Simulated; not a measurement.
# Li3In(001) (I4/mmm bulk, slab 9 Å thick): simulated STM, part 2 of 2

Aim: relax Li3In(001) (I4/mmm bulk, slab 9 Å thick), then simulate its STM images at several biases.

DFT PBE, scalar-relativistic, plane waves, PAW.

## Step 3: Densities by energy window

The windows are in eV from the zero of bias; a denser mesh resolves them.

The input, input.yaml:

```yaml
crystal:
  lattice:
    - [4.16146286, 0.0, 0.0]
    - [0.0, 4.16146286, 0.0]
    - [0.0, 0.0, 25.4561579007]
  atoms:
    - { symbol: Li, position: [0.0, 0.0, 0.3339074197] }
    - { symbol: In, position: [0.5, 0.5, 0.3339074197] }
    - { symbol: Li, position: [0.0, 0.5, 0.416953715] }
    - { symbol: Li, position: [0.5, 0.0, 0.416953715] }
    - { symbol: Li, position: [0.5, 0.5, 0.4994216897] }
    - { symbol: In, position: [0.0, 0.0, 0.4971064294] }
    - { symbol: Li, position: [0.5, 0.0, 0.5801025818] }
    - { symbol: Li, position: [0.0, 0.5, 0.5801025818] }
    - { symbol: Li, position: [0.0, 0.0, 0.6783249763] }
    - { symbol: In, position: [0.5, 0.5, 0.6590623158] }
basis:
  ecutwfc: 420
  fft_grid_basis: typed
kpoints:
  mp_grid: { grid: [17, 17, 1] }
hamiltonian:
  xc: pbe
scf:
  occupations: { method: gaussian, width: 0.1 }
output:
  forces: true
  eigenvalues: true
  band_densities:
    - { e_range: [-2.0, -1.0] }
    - { e_range: [-1.0, -0.5] }
    - { e_range: [-0.5, -0.25] }
    - { e_range: [-0.25, 0.0] }
    - { e_range: [0.0, 0.25] }
    - { e_range: [0.25, 0.5] }
    - { e_range: [0.5, 1.0] }
    - { e_range: [1.0, 1.5] }
  band_residual_tolerance: 1.0e-05
  write_potential: true
  elf: true
  write_density: true
  volumetric_format: npy
efield:
  axis: 3
  dipole_correction: true
  ramp_width: 0.04
checkpoint:
  read: start.run
  write: ck
  compress: false
  write_wavefunctions: false
  write_every: 100000
```

Launch:

```
$ dft run input.yaml --threads 1 --pin off --max-ram 2211MiB --backend cpu --events-out ev --progress --plain --runs-dir out
```

The log of the run:

```text
Warning: RAYON_NUM_THREADS=1 ignored (pool sized by the plan → 1); use --threads N
Engine: dft, aarch64-unknown-linux-gnu
Pseudopotentials: kind: paw
Pseudopotential: Li, paw, valence charge 3, recommended cutoff 420 eV (normal), Li.paw
Pseudopotential: In, paw, valence charge 13, recommended cutoff 420 eV (normal), In.paw
Functional definition: PBE
  parameter kappa = 0.804
  parameter beta = 0.06672455060314922
  exchange = pbe_x(kappa = kappa, mu = beta*pi^2/3)
  correlation = pbe_c(beta = beta)
Crystal: 10 atoms, lattice volume = 440.844 Å³
Basis set: ecut = 420 eV, 8533 PW (Γ), exchange–correlation on 60×60×360 points (8 copies of the dense FFT grid, shifted against one another)
Bands: 40, of which v1, the nominal top of the filled ones, is band 30 counted from 1 (29 counted from 0)
Symmetry: 8 space group operations
Space group: P4mm (ITA 99), of the structure as read, at distance tolerance 7.6e-5 Å
k-points: 45 of 289
Non-local potential: Li, projectors of the file, l = 0: 3, l = 1: 2, l = 2: 1
Non-local potential: In, projectors of the file, l = 0: 2, l = 1: 2, l = 2: 2, l = 3: 2
PAW form: soft (Blöchl's): semilocal exchange-correlation on the pseudo side does not see the compensation charge
PAW one-centre angular grid: Li, 110 points (default); XC on 64 Gauss nodes
PAW one-centre angular grid: In, 590 points (default); XC on 64 Gauss nodes
Initial density: read from a saved state, or passed on in memory by an earlier SCF of this step, an earlier step, the calling program or the single point that the run made first
Stability of the state it starts from, as read at its close in the unpolarized treatment: not read negative (Ritz values of 1 − χ₀K, real part plus size of imaginary part, from 1.0 to 1.2, by its mixing steps under the symmetry group of the SCF that read it)
Initial wavefunctions: pseudopotential atomic-orbital guess
Functional: x = pbe(κ = 0.804, μ = 0.2195149727645171), c = pbe(β = 0.06672455060314922)
iter 1 solved again at ethr=1.43e-4 eV; its pass at ethr=3.10e-3 eV (dr2=8.57e-2 eV) is discarded
SCF iter   1: F=—  HF=-18227.216072 eV  |F-HF|=—  |Δ(HF+E_count)|=         —  Δρ=8.02e-4  dr2=5.14e-2  ethr=1.43e-4  p=0.019 e·Å  D=7.79e-3 V/Å  ΔV_dip=-0.20 eV  dr2_dipole=7.49e-4  V_vac-E_F(+/−)=3.59/3.79 eV  ⟨swp⟩=1.6  Hψ=11427  notcnv=0
efield: sawtooth ramp at fractional position 0.9800 (handed on by an earlier solve), width 0.0400; the density the first Hamiltonian is built on has a dipole p = 0.019 e·Å; the dipole correction subtracts the counter field D = 7.79e-3 V/Å, which shifts the + side's vacuum level by -0.20 eV against the − side's; the planar-averaged density in the ramp window peaks in size at 7.9e-7 e/Å³
preconditioner: auto → LDOS  [metal: Δε(μ)=0.005 eV  Ē_g=12.813 eV  σ=0.100 eV  W_gap=0.03  n_scr=58 (ndim 8)  ℏωp=12.0 eV  f_vac=0.503  D(μ)=6.14/eV (n_scr^D=24)  β→1.0]
SCF iter   2: F=—  HF=-18227.210964 eV  |F-HF|=—  |Δ(HF+E_count)|=   5.11e-3  Δρ=3.72e-4  dr2=2.96e-3  ethr=8.57e-5  p=0.020 e·Å  D=8.08e-3 V/Å  ΔV_dip=-0.21 eV  dr2_dipole=6.13e-5  V_vac-E_F(+/−)=3.59/3.80 eV  ⟨swp⟩=1.5  Hψ=1830  notcnv=0
SCF iter   3: F=—  HF=-18227.211202 eV  |F-HF|=—  |Δ(HF+E_count)|=   2.38e-4  Δρ=2.89e-4  dr2=6.35e-4  ethr=4.93e-6  p=0.020 e·Å  D=8.22e-3 V/Å  ΔV_dip=-0.21 eV  dr2_dipole=5.61e-6  V_vac-E_F(+/−)=3.60/3.81 eV  ⟨swp⟩=2.0  Hψ=3088  notcnv=0
SCF iter   4: F=—  HF=-18227.211062 eV  |F-HF|=—  |Δ(HF+E_count)|=   1.40e-4  Δρ=7.21e-5  dr2=5.21e-5  ethr=1.06e-6  p=0.020 e·Å  D=8.27e-3 V/Å  ΔV_dip=-0.21 eV  dr2_dipole=5.79e-7  V_vac-E_F(+/−)=3.59/3.80 eV  ⟨swp⟩=2.0  Hψ=3001  notcnv=0
SCF iter   5: F=—  HF=-18227.211084 eV  |F-HF|=—  |Δ(HF+E_count)|=   2.26e-5  Δρ=1.02e-5  dr2=8.08e-7  ethr=8.69e-8  p=0.020 e·Å  D=8.32e-3 V/Å  ΔV_dip=-0.21 eV  dr2_dipole=2.15e-9  V_vac-E_F(+/−)=3.59/3.80 eV  ⟨swp⟩=2.0  Hψ=2782  notcnv=0
SCF iter   6: F=-18227.211086 eV  HF=-18227.211086 eV  |F-HF|=4.97e-9  |Δ(HF+E_count)|=   1.18e-6  Δρ=3.84e-6  dr2=8.82e-8  ethr=1.67e-10  p=0.020 e·Å  D=8.36e-3 V/Å  ΔV_dip=-0.21 eV  dr2_dipole=4.59e-10  V_vac-E_F(+/−)=3.59/3.81 eV  ⟨swp⟩=32.8  Hψ=16858  notcnv=0
SCF 1 converged in 6 iterations: F = -18227.211086 eV  dr2 = 8.82e-8
WARN: The output density's exchange-correlation potential varies sharply where the density is thin. Do not read a vacuum level from v_tot or v_xc, or from such a field of the output density. On a cell that repeats whose density bears no net charge and no dipole along the vacuum's axis use v_es (v_loc + v_h of the components); under efield.dipole_correction with no amplitude use v_es + v_field, which holds any external_charges[].barrier, or the levels of the report's work_function block, which leave it out; under a non-zero efield.amplitude the vacuum is tilted and has no level; on a cell that repeats and bears such a dipole with no correction it is tilted too, and efield.dipole_correction with no amplitude gives each side of its ramp a level where efield: is served; in a cell that repeats whose density bears a net charge (total_charge, or a fill off its count) it is curved and has none; of a slab under crystal.periodic whose density bears no net charge use v_es, which has a level on each side, short of where the two are joined; of another it falls or rises all the way out and has none; of a slab beside external_charges read slab_vacuum_level instead, which it has where they leave it neutral. The grid or the basis barely resolves most such structure, and the values can differ between equally converged runs; as a rule a tighter scf.convergence.dr2_threshold does not remove it. Where the density itself ripples (under the LDA too) a higher basis.ecutwfc lessens it. The files hold the spikes' plane waves up to the density's cutoff. Files: v_tot_of_output_density and the like, and their columns of v_z.tsv (output.write_potential); v_xc_of_output_density and the like, and their columns of v_comp_z.tsv (output.write_potential_components). Measured: with its Gaussian average of σ = 0.25 Å subtracted twice, the exchange-correlation potential is over 0.1 eV at 563 of the grid points where the equally averaged density (valence and model cores) is under 1e-3 e/Å³, and 0.309 eV at the most among them, at an averaged density of 1.8e-8 e/Å³. The input density's (outcome.potential() and, of a run that writes arrays, v_tot and v_xc) is over 0.1 eV, so measured, at 60 points of its own thin density, 0.150 eV at the most. See output.write_potential in the manual, Limitations
SCF converged after 6 iterations
Free energy (F): -18227.211086 eV
Harris-Foulkes:  -18227.211086 eV  (|F-HF|=4.97e-9)
Internal energy: -18227.179191 eV  (E = F + TS)
E sigma→0 (E₀):  -18227.195138 eV
Entropy (-TS):   -0.031895 eV (-3.190 meV/atom)
Fermi energy:    0.199149 eV
Dipole field:    D = 0.008378 V/Å  (p = 0.020412 e·Å, saw-weighted, corrected)
Work function:   Φ+ = 3.5920 eV   Φ− = 3.8053 eV
Levels:          The Fermi level and band energies are counted from a zero that moves with the ramp; work functions are not
--- Per-component energies (eV) ---
  E_band       = -1111.348539
  E_kinetic    = 876.219149
  E_local      = -30088.285586  (includes V_loc(G=0)·N_el)
  E_nonlocal   = 864.013449
  E_hartree    = 14308.176483
  E_xc         = -719.612683
  E_vxc        = -392.297605  (∫ρ·V_xc dr)
  E_paw        = -12604.332773  (= ΣΔE_a)
  E_vpaw       = -987.368455  (= ΣTr[D̂ρ^β])
  E_aug_tail   = 0.000167  (compensation charges beyond the density's cutoff)
  E_efield     = 0.000086  (sawtooth field / dipole correction)
  E_vefield    = 0.023997  (∫n·V_field dr)
  E_ewald      = 9136.642519
  E_smearing   = -0.031895  (= −TS)
  E_closure    = 0.000000  (closes the sum)
  Σ components = -18227.211086   (vs F -18227.211086, Δ=0.00e0)
--- Forces (eV/Å), atoms counted from 1 ---
  atom   1  Li     0.00000000     0.00000000    -0.22774686
  atom   2  In    -0.00000000     0.00000000     0.23227996
  atom   3  Li     0.00000000     0.00000000    -0.03855200
  atom   4  Li     0.00000000     0.00000000    -0.03855200
  atom   5  Li     0.00000000     0.00000000     0.01424422
  atom   6  In     0.00000000     0.00000000     0.00454590
  atom   7  Li     0.00000000     0.00000000     0.05204658
  atom   8  Li     0.00000000     0.00000000     0.05204658
  atom   9  Li    -0.00000000     0.00000000    -0.00227202
  atom  10  In     0.00000000     0.00000000    -0.04804878
  max |Σ_I F_I| component: 8.42e-6 eV/Å
--- Band table (eV; the first three rows and the last of 45) ---
  k-point 0: bands = ["-46.6197", "-46.3808", "-46.0858", "-46.0100", "-45.9915", "-45.9900", "-45.9712", "-14.2616", "-14.2328", "-14.2328", "-14.2208", "-14.2008", "-14.1789", "-14.1755", "-14.1669", "-14.1669", "-14.1472", "-14.1236", "-14.0863", "-14.0736", "-14.0736", "-14.0671", "-6.3943", "-5.9155", "-5.6646", "-2.1128", "-0.7636", "0.2305", "0.9025", "0.9025", "1.7245", "1.7245", "2.4200", "2.4200", "3.0744", "3.5472", "3.6609", "3.9119", "4.1113", "4.6788"]
  k-point 1: bands = ["-46.6197", "-46.3808", "-46.0857", "-46.0099", "-45.9916", "-45.9899", "-45.9714", "-14.2611", "-14.2334", "-14.2327", "-14.2195", "-14.2014", "-14.1786", "-14.1741", "-14.1674", "-14.1668", "-14.1478", "-14.1223", "-14.0870", "-14.0742", "-14.0735", "-14.0667", "-6.3718", "-5.8935", "-5.6438", "-2.0906", "-0.7434", "0.2536", "0.6970", "0.9348", "1.4846", "1.7562", "2.1290", "2.4522", "3.1195", "3.5884", "3.7919", "3.8810", "4.1549", "4.8112"]
  k-point 2: bands = ["-46.6196", "-46.3808", "-46.0857", "-46.0094", "-45.9921", "-45.9894", "-45.9719", "-14.2601", "-14.2350", "-14.2326", "-14.2158", "-14.2032", "-14.1783", "-14.1700", "-14.1686", "-14.1667", "-14.1495", "-14.1187", "-14.0889", "-14.0759", "-14.0733", "-14.0652", "-6.3048", "-5.8280", "-5.5826", "-2.0251", "-0.6904", "0.2241", "0.3110", "0.9678", "1.0314", "1.5239", "1.8509", "2.5477", "3.1740", "3.4885", "3.7380", "3.9837", "4.2524", "4.9925"]
  k-point 44: bands = ["-46.6194", "-46.3805", "-46.0844", "-46.0009", "-46.0008", "-45.9807", "-45.9806", "-14.2465", "-14.2465", "-14.2354", "-14.2329", "-14.1808", "-14.1803", "-14.1802", "-14.1523", "-14.1456", "-14.1206", "-14.0999", "-14.0883", "-14.0883", "-14.0428", "-14.0398", "-4.1545", "-3.8585", "-3.8495", "-1.6143", "-1.5819", "-1.1445", "-1.1132", "-1.0284", "-1.0070", "-0.6875", "0.1143", "0.3021", "1.5654", "3.2043", "3.2791", "3.8197", "3.9163", "4.0641"]
--- Band densities, each state counted as filled ---
  window                                       electrons  max residual (eV)  cut levels
  e_range: [-2, -1]                             3.958478             3.0e-9           0
  e_range: [-1, -0.5]                           2.553633             3.4e-9           0
  e_range: [-0.5, -0.25]                        1.024221             3.2e-9           0
  e_range: [-0.25, 0]                           0.830450             3.6e-9           0
  e_range: [0, 0.25]                            1.612457             3.0e-6           0
  e_range: [0.25, 0.5]                          1.577855             3.5e-6           0
  e_range: [0.5, 1]                             1.840830             3.4e-6           0
  e_range: [1, 1.5]                             1.079585             3.4e-6           0
```

It took 2.2 min on 1 thread of Arm Neoverse V1, shared host; peak memory 0.86 GiB.

Read from this run: work function 3.59 eV (top face), 3.81 eV (bottom face); dipole along +c 0.020 e·Å per cell.

band_densities.tsv:

```
# window	n_electrons	max_residual_ev	n_cut_levels
# fermi_ev = 0.199149
# range_zeros_ev = 0.199149
# range_zeros_ev: from where a range's energies are measured, in spin up and in spin down where the run solves two channels
e_range_-2_-1	3.958478	2.985e-9	0
e_range_-1_-0.5	2.553633	3.445e-9	0
e_range_-0.5_-0.25	1.024221	3.184e-9	0
e_range_-0.25_0	0.830450	3.576e-9	0
e_range_0_0.25	1.612457	3.039e-6	0
e_range_0.25_0.5	1.577855	3.500e-6	0
e_range_0.5_1	1.840830	3.356e-6	0
e_range_1_1.5	1.079585	3.381e-6	0
```

## Step 4: STM images

The STM signal is simulated in the Tersoff–Hamann approximation, with heights counted from the topmost nucleus.

Images at several biases, each described by its contrast.

| bias | set point (e/Å³) | corrugation | brightest over |
| --- | --- | --- | --- |
| −2.00 V | 4.6 × 10⁻⁴ | 21 pm | In atoms about 0.5 Å below slab's top atoms |
| −1.00 V | 3.9 × 10⁻⁴ | 24 pm | In atoms about 0.5 Å below slab's top atoms |
| −0.50 V | 1.6 × 10⁻⁴ | 32 pm | In atoms about 0.5 Å below slab's top atoms |
| −0.25 V | 9.5 × 10⁻⁵ | 31 pm | In atoms about 0.5 Å below slab's top atoms |
| +0.25 V | 3.0 × 10⁻⁴ | 26 pm | In atoms about 0.5 Å below slab's top atoms |
| +0.50 V | 5.3 × 10⁻⁴ | 39 pm | In atoms about 0.5 Å below slab's top atoms |
| +1.00 V | 6.8 × 10⁻⁴ | 41 pm | In atoms about 0.5 Å below slab's top atoms |
| +1.50 V | 7.6 × 10⁻⁴ | 36 pm | In atoms about 0.5 Å below slab's top atoms |

The slab has states at the Fermi level, though not all of them need reach the top face. Its work function (top face) is 3.59 eV.

Constant-current image at a set point of 3.5 × 10⁻⁵ e/Å³, bias −0.25 V (filled states), over one surface cell. Columns run along a, rows up along b; exposed atoms at Li (0.00, 0.00), In (0.50, 0.50), Li (0.50, 0.00), Li (0.00, 0.50).

Values in pm, 9 rows by 10 columns:
```
 0.34  1.65  4.82  8.33 10.91 11.84 10.91  8.33  4.82  1.65
 2.76  4.07  7.27 10.83 13.46 14.41 13.46 10.83  7.27  4.07
 6.28  7.61 10.88 14.53 17.23 18.21 17.23 14.53 10.88  7.61
10.55 11.93 15.30 19.07 21.85 22.86 21.85 19.07 15.30 11.93
11.48 12.87 16.26 20.06 22.86 23.86 22.86 20.06 16.26 12.87
10.55 11.93 15.30 19.07 21.85 22.86 21.85 19.07 15.30 11.93
 7.98  9.33 12.64 16.34 19.07 20.06 19.07 16.34 12.64  9.33
 2.76  4.07  7.27 10.83 13.46 14.41 13.46 10.83  7.27  4.07
 0.34  1.65  4.82  8.33 10.91 11.84 10.91  8.33  4.82  1.65
```

The brightest spots lie over the In atoms about 0.5 Å below the slab's top atoms; the darkest points are over the top Li atoms. The corrugation is 24 pm at a mean tip height of 3.5 Å.

Constant-current image at a set point of 4.7 × 10⁻⁵ e/Å³, bias +0.25 V (empty states), over one surface cell. Columns run along a, rows up along b; exposed atoms at Li (0.00, 0.00), In (0.50, 0.50), Li (0.50, 0.00), Li (0.00, 0.50).

Ten even steps from '0' (0.00 pm) to '9' (14.16 pm):
```
00001122333332211000
00011223344433221100
00112234444444322110
11123345555555433211
11223455666665543221
22345567888887655432
33345678899988765433
33445678999998765443
33445678999998765443
33445678999998765443
33345678899988765433
22345567888887655432
22234566777776654322
11123345555555433211
00112234444444322110
00011223344433221100
00001122333332211000
00001122333332211000
```

The brightest spots lie over the In atoms about 0.5 Å below the slab's top atoms; the darkest points are over the top Li atoms. The corrugation is 14 pm at a mean tip height of 4.0 Å.

## Step 5: More from the same densities

Decay of the current with height.

Near 4 Å the plane average falls as exp(−2.06 z/Å), a factor of 7.8 per ångström, which gives an apparent barrier of 4.0 eV (0.952 eV Å² times the slope squared). The vacuum level lies 3.59 eV above zero bias.

Shares of each window's states by atomic plane (%), top plane first:

```tsv
window (eV)	states	1 LiIn	2 Li2	3 LiIn	4 Li2	5 LiIn
-2 to -1	3.96	21	17	24	17	21
-1 to -0.5	2.55	25	18	13	18	26
-0.5 to -0.25	1.02	25	20	17	18	20
-0.25 to +0	0.83	23	15	19	16	27
+0 to +0.25	1.61	23	17	18	18	23
+0.25 to +0.5	1.58	23	16	16	18	27
+0.5 to +1	1.84	24	15	22	15	25
+1 to +1.5	1.08	25	13	19	14	29
```

## Step 6: Results

This closing draws on all 2 parts.

```
                            quantity         value
             work function, top face       3.59 eV
         gap of the slab on its mesh  none (metal)
corrugation at −0.25 V, tip 3.5 Å up         24 pm
corrugation at +0.25 V, tip 4.0 Å up         14 pm
```

**Reading.** At −0.25 V the brightest spots lie over the In atoms about 0.5 Å below the slab's top atoms; the darkest points are over the top Li atoms. At +0.25 V the brightest spots lie over the In atoms about 0.5 Å below the slab's top atoms; the darkest points are over the top Li atoms. A real tip's own states and forces would change the contrast.
